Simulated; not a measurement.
# ScSiS4: a trial structure relaxed, part 2 of 2

The task: take a trial cell of ScSiS4 to zero force and stress.

DFT PBE, scalar-relativistic, plane waves, PAW. Earlier steps stand in the parts before.

## 5. Full relaxation

The end of the coarse run is made exact in the group found at a tolerance of 0.06 Å and reduced to its primitive cell.

input.yaml

```yaml
crystal:
  lattice:
    - [0.0, 3.7543952356, 3.7543952356]
    - [3.7543952356, 0.0, 3.7543952356]
    - [3.7543952356, 3.7543952356, 0.0]
  atoms:
    - { symbol: Sc, position: [0.0, 0.0, 0.0] }
    - { symbol: Si, position: [0.25, 0.25, 0.25] }
    - { symbol: S, position: [0.625726316, 0.625726316, 0.1228210521] }
    - { symbol: S, position: [0.625726316, 0.1228210521, 0.625726316] }
    - { symbol: S, position: [0.1228210521, 0.625726316, 0.625726316] }
    - { symbol: S, position: [0.625726316, 0.625726316, 0.625726316] }
basis:
  ecutwfc: 420
kpoints:
  mp_grid: { grid: [10, 10, 10] }
hamiltonian:
  xc: pbe
scf:
  occupations: { method: gaussian, width: 0.1 }
output:
  forces: true
  stress: true
  eigenvalues: true
  write_density: true
  write_potential: true
  elf: true
  volumetric_format: npy
relax:
  adjacent_minimum: "off"
  f_tol: 0.01
  max_steps: 80
  cell: { stress_tol: 0.05 }
```

Started as:

```console
> dft run input.yaml --threads 1 --pin off --max-ram 2560MiB --backend cpu --events-out ev --progress --plain --runs-dir out
```

What it wrote:

```text
Warning: RAYON_NUM_THREADS=1 ignored (pool sized by the plan → 1); use --threads N
Engine: dft, aarch64-unknown-linux-gnu
Pseudopotentials: kind: paw
Pseudopotential: Sc, paw, valence charge 11, recommended cutoff 420 eV (normal), Sc.paw
Pseudopotential: Si, paw, valence charge 4, recommended cutoff 420 eV (normal), Si.paw
Pseudopotential: S, paw, valence charge 6, recommended cutoff 420 eV (normal), S.paw
Functional definition: PBE
  parameter kappa = 0.804
  parameter beta = 0.06672455060314922
  exchange = pbe_x(kappa = kappa, mu = beta*pi^2/3)
  correlation = pbe_c(beta = beta)
Crystal: 6 atoms, lattice volume = 105.840 Å³
Basis set: ecut = 420 eV, 2085 PW (Γ), exchange–correlation on 72×72×72 points (8 copies of the dense FFT grid, shifted against one another)
Bands: 26, of which v1, the nominal top of the filled ones, is band 20 counted from 1 (19 counted from 0)
Symmetry: 24 space group operations
Space group: F-43m (ITA 216), of the structure as read, at distance tolerance 4.7e-5 Å
k-points: 47 of 1000 (time reversal used)
Non-local potential: Sc, projectors of the file, l = 0: 3, l = 1: 2, l = 2: 3, l = 3: 1
Non-local potential: Si, projectors of the file, l = 0: 2, l = 1: 2, l = 2: 2
Non-local potential: S, projectors of the file, l = 0: 2, l = 1: 2, l = 2: 2
PAW form: soft (Blöchl's): semilocal exchange-correlation on the pseudo side does not see the compensation charge
PAW one-centre angular grid: Sc, 590 points (default); XC on 64 Gauss nodes
PAW one-centre angular grid: Si, 110 points (default); XC on 64 Gauss nodes
PAW one-centre angular grid: S, 110 points (default); XC on 64 Gauss nodes
Initial density: superposition of atomic densities (neutral atoms: chi_scale 0, normalization atom), corrected by the library's trained network
Initial wavefunctions: pseudopotential atomic-orbital guess
Functional: x = pbe(κ = 0.804, μ = 0.2195149727645171), c = pbe(β = 0.06672455060314922)
SCF iter   1: F=—  HF=-6376.772173 eV  |F-HF|=—  |Δ(HF+E_count)|=         —  Δρ=2.85e-3  dr2=1.04e-2  ethr=1.77e-3  ⟨swp⟩=5.6  Hψ=5269  notcnv=0
preconditioner: auto → Kerker (q_TF=auto, 2.310 Å⁻¹)  [metal: Δε(μ)=0.031 eV  Ē_g=7.534 eV  σ=0.100 eV  W_gap=0.17  n_scr=14 (ndim 8)  ℏωp=20.1 eV  f_vac=0.000  D(μ)=5.86/eV (n_scr^D=58)]
SCF iter   2: F=—  HF=-6376.770045 eV  |F-HF|=—  |Δ(HF+E_count)|=   2.13e-3  Δρ=1.63e-3  dr2=3.75e-3  ethr=2.67e-5  ⟨swp⟩=1.2  Hψ=1650  notcnv=0
SCF iter   3: F=—  HF=-6376.769730 eV  |F-HF|=—  |Δ(HF+E_count)|=   3.15e-4  Δρ=3.21e-4  dr2=5.58e-5  ethr=9.60e-6  ⟨swp⟩=2.0  Hψ=1883  notcnv=0
SCF iter   4: F=—  HF=-6376.769834 eV  |F-HF|=—  |Δ(HF+E_count)|=   1.04e-4  Δρ=6.73e-5  dr2=7.98e-6  ethr=1.43e-7  ⟨swp⟩=2.2  Hψ=1907  notcnv=0
SCF iter   5: F=—  HF=-6376.769833 eV  |F-HF|=—  |Δ(HF+E_count)|=   1.31e-6  Δρ=1.61e-5  dr2=3.48e-7  ethr=2.05e-8  ⟨swp⟩=2.3  Hψ=2082  notcnv=0
SCF iter   6: F=-6376.769833 eV  HF=-6376.769833 eV  |F-HF|=5.74e-9  |Δ(HF+E_count)|=   1.43e-8  Δρ=4.27e-6  dr2=1.78e-8  ethr=2.56e-10  ⟨swp⟩=10.4  Hψ=7704  notcnv=0
SCF 1 converged in 6 iterations: F = -6376.769833 eV  dr2 = 1.78e-8
relax step   1: F+E_penalty+E_count = -6376.76983276 eV  Δ(F+E_penalty+E_count) = +0.000e0 eV  max|allowed force component| = 7.010e-3 eV/Å  Δτ_max = 0.0000 Å  P = -1.240 GPa  Ω = 105.840 Å³  (6 SCF iters, dr2 threshold 1.00e-7 eV, accepted)
Crystal: 6 atoms, lattice volume = 104.055 Å³
Initial density: handed on by an earlier stage of this run
Initial wavefunctions: those handed on with the density
iter 1 solved again at ethr=6.65e-5 eV; its pass at ethr=3.10e-3 eV (dr2=2.60e-2 eV) is discarded
SCF iter   1: F=—  HF=-6376.780842 eV  |F-HF|=—  |Δ(HF+E_count)|=         —  Δρ=2.81e-3  dr2=2.57e-2  ethr=6.65e-5  ⟨swp⟩=1.0  Hψ=5508  notcnv=0
preconditioner: auto → Kerker (q_TF=auto, 2.317 Å⁻¹)  [metal: Δε(μ)=0.014 eV  Ē_g=7.589 eV  σ=0.100 eV  W_gap=0.08  n_scr=14 (ndim 8)  ℏωp=20.3 eV  f_vac=0.000  D(μ)=5.45/eV (n_scr^D=58)]
SCF iter   2: F=—  HF=-6376.778532 eV  |F-HF|=—  |Δ(HF+E_count)|=   2.31e-3  Δρ=1.38e-3  dr2=7.05e-3  ethr=6.60e-5  ⟨swp⟩=1.0  Hψ=1222  notcnv=0
SCF iter   3: F=—  HF=-6376.777607 eV  |F-HF|=—  |Δ(HF+E_count)|=   9.24e-4  Δρ=1.74e-4  dr2=6.23e-5  ethr=1.81e-5  ⟨swp⟩=1.7  Hψ=1268  notcnv=0
SCF iter   4: F=—  HF=-6376.777689 eV  |F-HF|=—  |Δ(HF+E_count)|=   8.16e-5  Δρ=3.99e-5  dr2=1.15e-6  ethr=1.60e-7  ⟨swp⟩=2.5  Hψ=1857  notcnv=0
iter 5 did not close the SCF: its close was put off for the readings that it lacked (scf_convergence_deferred on its scf_iter line)
SCF iter   5: F=-6376.777689 eV  HF=-6376.777689 eV  |F-HF|=1.25e-9  |Δ(HF+E_count)|=   1.73e-7  Δρ=7.40e-6  dr2=5.21e-8  ethr=2.96e-9  ⟨swp⟩=2.8  Hψ=2138  notcnv=0
SCF iter   6: F=-6376.777689 eV  HF=-6376.777689 eV  |F-HF|=4.15e-10  |Δ(HF+E_count)|=   1.76e-8  Δρ=1.22e-6  dr2=1.99e-9  ethr=1.34e-10  ⟨swp⟩=5.4  Hψ=6804  notcnv=0
the search or the solves at the SCF's close seem to have found levels that the self-consistency loop had missed (the run counts 1). By its estimate they hold under 1e-12 electrons; where the run keeps them, the occupations were computed again with them
SCF 2 converged in 6 iterations: F = -6376.777689 eV  dr2 = 1.99e-9
relax step   2: F+E_penalty+E_count = -6376.77768927 eV  Δ(F+E_penalty+E_count) = -7.857e-3 eV  max|allowed force component| = 5.481e-3 eV/Å  Δτ_max = 0.0001 Å  P = -0.131 GPa  Ω = 104.055 Å³  energy of the carried Pulay correction = +1.399e-4 eV  (6 SCF iters, dr2 threshold 6.00e-7 eV, accepted)
Crystal: 6 atoms, lattice volume = 103.849 Å³
iter 1 solved again at ethr=9.35e-7 eV; its pass at ethr=3.10e-3 eV (dr2=3.64e-4 eV) is discarded
SCF iter   1: F=—  HF=-6376.777763 eV  |F-HF|=—  |Δ(HF+E_count)|=         —  Δρ=3.32e-4  dr2=3.59e-4  ethr=9.35e-7  ⟨swp⟩=1.0  Hψ=5265  notcnv=0
preconditioner: auto → Kerker (q_TF=auto, 2.317 Å⁻¹)  [metal: Δε(μ)=0.012 eV  Ē_g=7.631 eV  σ=0.100 eV  W_gap=0.07  n_scr=14 (ndim 8)  ℏωp=20.3 eV  f_vac=0.000  D(μ)=5.63/eV (n_scr^D=58)]
SCF iter   2: F=—  HF=-6376.777733 eV  |F-HF|=—  |Δ(HF+E_count)|=   2.97e-5  Δρ=1.63e-4  dr2=9.85e-5  ethr=9.21e-7  ⟨swp⟩=1.0  Hψ=1222  notcnv=0
SCF iter   3: F=—  HF=-6376.777803 eV  |F-HF|=—  |Δ(HF+E_count)|=   6.95e-5  Δρ=2.07e-5  dr2=8.87e-7  ethr=2.53e-7  ⟨swp⟩=1.7  Hψ=1266  notcnv=0
SCF iter   4: F=—  HF=-6376.777799 eV  |F-HF|=—  |Δ(HF+E_count)|=   4.31e-6  Δρ=4.46e-6  dr2=1.45e-8  ethr=2.28e-9  ⟨swp⟩=2.4  Hψ=1829  notcnv=0
iter 5 did not close the SCF: its close was put off for the readings that it lacked (scf_convergence_deferred on its scf_iter line)
SCF iter   5: F=-6376.777799 eV  HF=-6376.777799 eV  |F-HF|=2.05e-10  |Δ(HF+E_count)|=   2.75e-9  Δρ=8.58e-7  dr2=8.62e-10  ethr=3.71e-11  ⟨swp⟩=2.7  Hψ=2094  notcnv=0
SCF iter   6: F=-6376.777799 eV  HF=-6376.777799 eV  |F-HF|=6.37e-12  |Δ(HF+E_count)|=  1.70e-10  Δρ=1.32e-7  dr2=1.72e-11  ethr=2.21e-12  ⟨swp⟩=3.8  Hψ=5465  notcnv=0
SCF 3 converged in 6 iterations: F = -6376.777799 eV  dr2 = 1.72e-11
relax step   3: F+E_penalty+E_count = -6376.77779856 eV  Δ(F+E_penalty+E_count) = -1.093e-4 eV  max|allowed force component| = 1.368e-3 eV/Å  Δτ_max = 0.0005 Å  P = +0.004 GPa  Ω = 103.849 Å³  energy of the carried Pulay correction = +1.561e-4 eV  (6 SCF iters, accepted)
Initial wavefunctions: pseudopotential atomic-orbital guess (no wavefunctions were taken with the density)
iter 1 solved again at ethr=9.75e-8 eV; its pass at ethr=3.10e-3 eV (dr2=3.80e-5 eV) is discarded
SCF iter   1: F=—  HF=-6376.777568 eV  |F-HF|=—  |Δ(HF+E_count)|=         —  Δρ=1.37e-5  dr2=2.58e-8  ethr=9.75e-8  ⟨swp⟩=3.0  Hψ=8523  notcnv=0
preconditioner: auto → Kerker (q_TF=auto, 2.317 Å⁻¹)  [metal: Δε(μ)=0.013 eV  Ē_g=7.634 eV  σ=0.100 eV  W_gap=0.07  n_scr=14 (ndim 8)  ℏωp=20.3 eV  f_vac=0.000  D(μ)=5.66/eV (n_scr^D=58)]
SCF iter   2: F=—  HF=-6376.777651 eV  |F-HF|=—  |Δ(HF+E_count)|=   8.31e-5  Δρ=7.04e-6  dr2=6.36e-9  ethr=6.61e-11  ⟨swp⟩=2.0  Hψ=2111  notcnv=0
SCF iter   3: F=—  HF=-6376.777651 eV  |F-HF|=—  |Δ(HF+E_count)|=   1.57e-8  Δρ=8.96e-7  dr2=2.20e-10  ethr=1.63e-11  ⟨swp⟩=2.5  Hψ=2010  notcnv=0
iter 4 did not close the SCF: its close was put off for the readings that it lacked (scf_convergence_deferred on its scf_iter line)
SCF iter   4: F=-6376.777651 eV  HF=-6376.777651 eV  |F-HF|=8.19e-12  |Δ(HF+E_count)|=  1.84e-10  Δρ=1.30e-7  dr2=1.57e-11  ethr=1.00e-12  ⟨swp⟩=1.0  Hψ=1242  notcnv=0
iter 5 did not close the SCF: its close was put off for the readings that it lacked (scf_convergence_deferred on its scf_iter line)
SCF iter   5: F=-6376.777651 eV  HF=-6376.777651 eV  |F-HF|=0.00e0  |Δ(HF+E_count)|=  9.09e-13  Δρ=2.85e-8  dr2=8.19e-13  ethr=1.00e-12  ⟨swp⟩=1.0  Hψ=1222  notcnv=0
iter 6 did not close the SCF: its close was put off for the readings that it lacked (scf_convergence_deferred on its scf_iter line)
SCF iter   6: F=-6376.777651 eV  HF=-6376.777651 eV  |F-HF|=0.00e0  |Δ(HF+E_count)|=  9.09e-13  Δρ=2.84e-9  dr2=8.91e-15  ethr=1.00e-12  ⟨swp⟩=1.0  Hψ=1222  notcnv=0
iter 7 did not close the SCF: its close was put off for the readings that it lacked (scf_convergence_deferred on its scf_iter line)
SCF iter   7: F=-6376.777651 eV  HF=-6376.777651 eV  |F-HF|=0.00e0  |Δ(HF+E_count)|=    0.00e0  Δρ=1.11e-9  dr2=2.14e-15  ethr=1.00e-12  ⟨swp⟩=1.0  Hψ=1222  notcnv=0
SCF iter   8: F=-6376.777651 eV  HF=-6376.777651 eV  |F-HF|=0.00e0  |Δ(HF+E_count)|=    0.00e0  Δρ=2.48e-10  dr2=1.11e-16  ethr=1.00e-12  ⟨swp⟩=2.0  Hψ=3124  notcnv=0
SCF 4 converged in 8 iterations: F = -6376.777651 eV  dr2 = 1.11e-16
relax step   4: F+E_penalty+E_count = -6376.77765091 eV  Δ(F+E_penalty+E_count) = +1.477e-4 eV  max|allowed force component| = 1.363e-3 eV/Å  Δτ_max = 0.0000 Å  P = +0.003 GPa  Ω = 103.849 Å³  stress off target by 2.73e-3 GPa  SCF on the basis re-selected at this cell (its energy is not comparable with the rows above)  (8 SCF iters)
basis re-selected at this cell: Δ(F+E_penalty+E_count) = +1.477e-4 eV, ΔP = -0.001 GPa vs the last step (what re-selecting the basis moved, of the pressure what is left beyond the Pulay correction that the steps carried, after the strain that the cell walked since its last selection, with what the two solves' SCF thresholds leave and, on support functions, any second-order correction that the steps lacked; it is no measure of the basis error at this ecutwfc). This SCF's stress stands 2.73e-3 GPa from its target on what of the cell is left free (relax.cell.stress_tol is 5.00e-2 GPa) and its largest allowed force component is 1.36e-3 eV/Å (relax.f_tol is 1.00e-2 eV/Å): within both
SCF converged after 8 iterations
Free energy (F): -6376.777651 eV
Harris-Foulkes:  -6376.777651 eV  (|F-HF|=0.00e0)
Internal energy: -6376.749352 eV  (E = F + TS)
E sigma→0 (E₀):  -6376.763501 eV
Entropy (-TS):   -0.028299 eV (-4.717 meV/atom)
Fermi energy:    9.817780 eV
--- Per-component energies (eV) ---
  E_band       = -93.332079
  E_kinetic    = 718.940374
  E_local      = -1173.284001  (includes V_loc(G=0)·N_el)
  E_nonlocal   = 226.257475
  E_hartree    = 397.130571
  E_xc         = -545.666796
  E_vxc        = -522.816611  (∫ρ·V_xc dr)
  E_paw        = -3867.312568  (= ΣΔE_a)
  E_vpaw       = -136.690483  (= ΣTr[D̂ρ^β])
  E_aug_tail   = 0.000026  (compensation charges beyond the density's cutoff)
  E_ewald      = -2132.814432
  E_smearing   = -0.028299  (= −TS)
  E_closure    = 0.000000  (closes the sum)
  Σ components = -6376.777651   (vs F -6376.777651, Δ=0.00e0)
--- Forces (eV/Å), atoms counted from 1 ---
  atom   1  Sc     0.00000000     0.00000000     0.00000000
  atom   2  Si    -0.00000000     0.00000000     0.00000000
  atom   3  S     -0.00136289    -0.00136289     0.00136289
  atom   4  S     -0.00136289     0.00136289    -0.00136289
  atom   5  S      0.00136289    -0.00136289    -0.00136289
  atom   6  S      0.00136289     0.00136289     0.00136289
  max |Σ_I F_I| component: 4.51e-17 eV/Å
--- Stress (GPa, compression-positive) ---
        0.002734       0.000000       0.000000
        0.000000       0.002734      -0.000000
        0.000000      -0.000000       0.002734
  P = ⅓ Tr σ = 0.0027 GPa (0.027 kbar)
--- Band table (eV; the first three rows and the last of 47) ---
  k-point 0: bands = ["-40.7611", "-19.3549", "-19.3549", "-19.3549", "-7.0265", "-2.3395", "-2.3395", "-2.3395", "0.8404", "3.1766", "3.1766", "3.1766", "3.3228", "4.7440", "4.7440", "9.0287", "9.0287", "9.0287", "10.7023", "10.7023", "10.7023", "11.7495", "11.7495", "11.7495", "11.9553", "11.9553"]
  k-point 1: bands = ["-40.7611", "-19.3552", "-19.3549", "-19.3549", "-6.9726", "-2.5878", "-2.3565", "-2.3565", "1.0870", "2.7032", "3.2476", "3.2476", "3.9548", "4.7566", "4.7566", "8.8441", "9.1040", "9.1040", "10.3786", "10.3786", "10.7090", "11.5975", "11.7312", "11.7312", "11.8741", "11.9710"]
  k-point 2: bands = ["-40.7611", "-19.3562", "-19.3550", "-19.3550", "-6.8163", "-3.1448", "-2.3999", "-2.3999", "1.4974", "2.5145", "3.4204", "3.4204", "4.7045", "4.8400", "4.8400", "8.5737", "9.0557", "9.0557", "9.9533", "9.9533", "10.6178", "10.7268", "11.5175", "11.5175", "11.9001", "11.9803"]
  k-point 46: bands = ["-40.7610", "-19.3577", "-19.3568", "-19.3562", "-5.4379", "-5.2724", "-2.7794", "-2.7536", "1.8046", "3.5997", "3.7846", "4.3888", "6.2081", "6.2215", "6.4609", "6.6975", "7.4262", "8.6999", "8.9382", "9.3276", "10.1542", "10.3640", "10.7228", "11.3416", "11.6243", "11.8384"]
--- Relaxed structure (3 steps of the walk, 3 accepted, 1 SCFs on fresh bases) ---
  F+E_penalty+E_count = -6376.77765091 eV   max|allowed force component| = 1.363e-3 eV/Å   (the final SCF, on the basis selected at the relaxed cell)
  cell:  # Å, volume = 103.8491 Å³
    - [-2.9043620587504864e-33, 3.730705425432944, 3.730705425432944]
    - [3.730705425432944, -5.35491754582121e-33, 3.730705425432944]
    - [3.730705425432944, 3.730705425432944, -8.565001926545431e-33]
  atoms:
    - { symbol: Sc, position: [2.081848659990015e-17, 2.0816681711721682e-17, 2.0812470305971925e-17] }
    - { symbol: Si, position: [0.25, 0.25, 0.25] }
    - { symbol: S, position: [0.6257528381523582, 0.6257528381523582, 0.12274148554292541] }
    - { symbol: S, position: [0.6257528381523582, 0.12274148554292541, 0.6257528381523583] }
    - { symbol: S, position: [0.12274148554292541, 0.6257528381523582, 0.6257528381523583] }
    - { symbol: S, position: [0.6257528381523582, 0.6257528381523582, 0.6257528381523582] }
```

Run time: 58 s. Hardware: 1 thread of Arm Neoverse V1, shared host; peak memory 0.41 GiB.

Step by step:

```csv
step,energy from step 1 (eV/cell),largest force component (eV/Å),pressure (GPa),volume (Å³)
1,0.0000,0.0070,-1.24,105.84
2,-0.0079,0.0055,-0.13,104.05
3,-0.0080,0.0014,0.00,103.85
4,-0.0078,0.0014,0.00,103.85
```

Step 1 is the start. Step 4 repeats the geometry before it on a plane-wave basis chosen anew for that cell, so its energy need not be comparable with the rows above.

Lengths and angles in the start's conventional setting:

|  | before | after | change |
| --- | --- | --- | --- |
| a (Å) | 7.509 | 7.461 | -0.6 % |
| b (Å) | 7.509 | 7.461 | -0.6 % |
| c (Å) | 7.509 | 7.461 | -0.6 % |
| volume (Å³/atom) | 17.64 | 17.31 | -1.9 % |
| shortest distance (Å) | 2.639 | 2.622 | -0.7 % |
| space group (0.01 Å) | F-43m | F-43m | same |

Forces and stress were held to the start's 24 operations: a distortion of lower symmetry was not tested.

The maps below are laid out on this run's own conventional cell (a, b, c = 7.461, 7.461, 7.461 Å).

Density in a lattice plane of the grid's cell (edges 7.46 and 7.46 Å, at 0.126 of the third edge), which holds S.

Ten even steps from ' ' (0.10 e/Å³) to '@' (1.08 e/Å³):
```
::..              ......--**@@@@@@**--        ..
                      ..==@@##--##@@++..        
          ....        ..==@@%%--##@@==..        
        ..........      ::**@@@@@@**--........  
..      ..::::::..      ..::==++==--::--==++==::
::      ..........          ........--**@@@@@@**
==..        ....                  ..==@@##--%%@@
==..                              ..++@@##--##@@
--......              ..::..        --**@@@@@@**
::::======::..        ::==::        ..::======::
--**@@@@@@**--        ..::..              ......
==@@##--##@@++..                              ..
==@@%%--##@@==..                  ....        ..
::**@@@@@@**--........          ..........      
..::==++==--::--==++==::..      ..::::::..      
    ........--**@@@@@@**::      ..........      
          ..==@@##--%%@@==..        ....        
          ..++@@##--##@@==..                    
::..        --**@@@@@@**--......              ..
==::        ..::======::::::======::..        ::
```
Columns run along the first of these edges and rows up along the second, over one cell in 24 and 20 even steps from the bottom left corner. Atoms in the plane (fractional): S at (0.37, 0.13), S at (0.87, 0.63), S at (0.13, 0.37), S at (0.63, 0.87).

ELF in the same plane.

Ten even steps from ' ' (0.06) to '@' (0.86):
```
....    ......::::::::::++%%@@%%@@@@%%==..    ..
    ..--====--..      --%%%%==  ==@@@@++..      
    ::**####**==::..  --%%@@==  --@@%%==..      
....--**%%@@%%##++::..--##@@@@%%%%%%++::::====--
==..::++##%%%%%%##++::..==##@@@@##++--++##@@@@##
##--..::++##%%@@%%**--....--====::::++%%%%%%@@@@
%%--  ..::==**####**::          ..==%%@@--  ==@@
%%--      ..--====--..          ..++@@@@==  ==%%
++::::::::::......    ......    ..==%%@@@@%%@@%%
--++##%%%%##==::      ..::..      ::==##%%%%##++
++%%@@%%@@@@%%==..    ......    ......::::::::::
%%%%==  ==@@@@++..          ..--====--..      --
%%@@==  --@@%%==..          ::**####**==::..  --
##@@@@%%%%%%++::::====--....--**%%@@%%##++::..--
==##@@@@##++--++##@@@@##==..::++##%%%%%%##++::..
..--====::::++%%%%%%@@@@##--..::++##%%@@%%**--..
        ..==%%@@--  ==@@%%--  ..::==**####**::  
        ..++@@@@==  ==%%%%--      ..--====--..  
....    ..==%%@@@@%%@@%%++::::::::::......    ..
::..      ::==##%%%%##++--++##%%%%##==::      ..
```
Columns run along the first of these edges and rows up along the second, over one cell in 24 and 20 even steps from the bottom left corner. Atoms in the plane (fractional): S at (0.37, 0.13), S at (0.87, 0.63), S at (0.13, 0.37), S at (0.63, 0.87).

Both are smooth fields of the valence electrons: close to the nuclei they are not physical.

Outside the cores ELF peaks at 0.88 beside S, off the lines to its neighbours, 0.8 Å from S; 0.86 in the shell around Si, 1.0 Å from Si.

## 6. Summary of results

The summary covers parts 1 to 2. Changes of volume or cell count from the first structure of part 1.

| quantity | value |
| --- | --- |
| symmetry at the end (tolerance 0.05 Å) | space group F-43m (No. 216) |
| conventional cell | a = 7.461 Å, b = 7.461 Å, c = 7.461 Å, α = 90.00°, β = 90.00°, γ = 90.00° |
| volume | 17.31 Å³/atom |
| energy over the elements | +0.52 eV/atom |
| gap on the mesh | none (metal) |

What this shows: The space group F-43m (No. 216) is kept, and the volume per atom shrinks by 16.1 % from the first guess. The formation energy is positive, so the separate elements lie lower. No finished test with a distortion of lower symmetry is shown, so the end may be a saddle point. A spin-polarised run here lost its starting moments, which speaks against magnetism, though one start doesn't rule it out. Other magnetic orders were not searched.
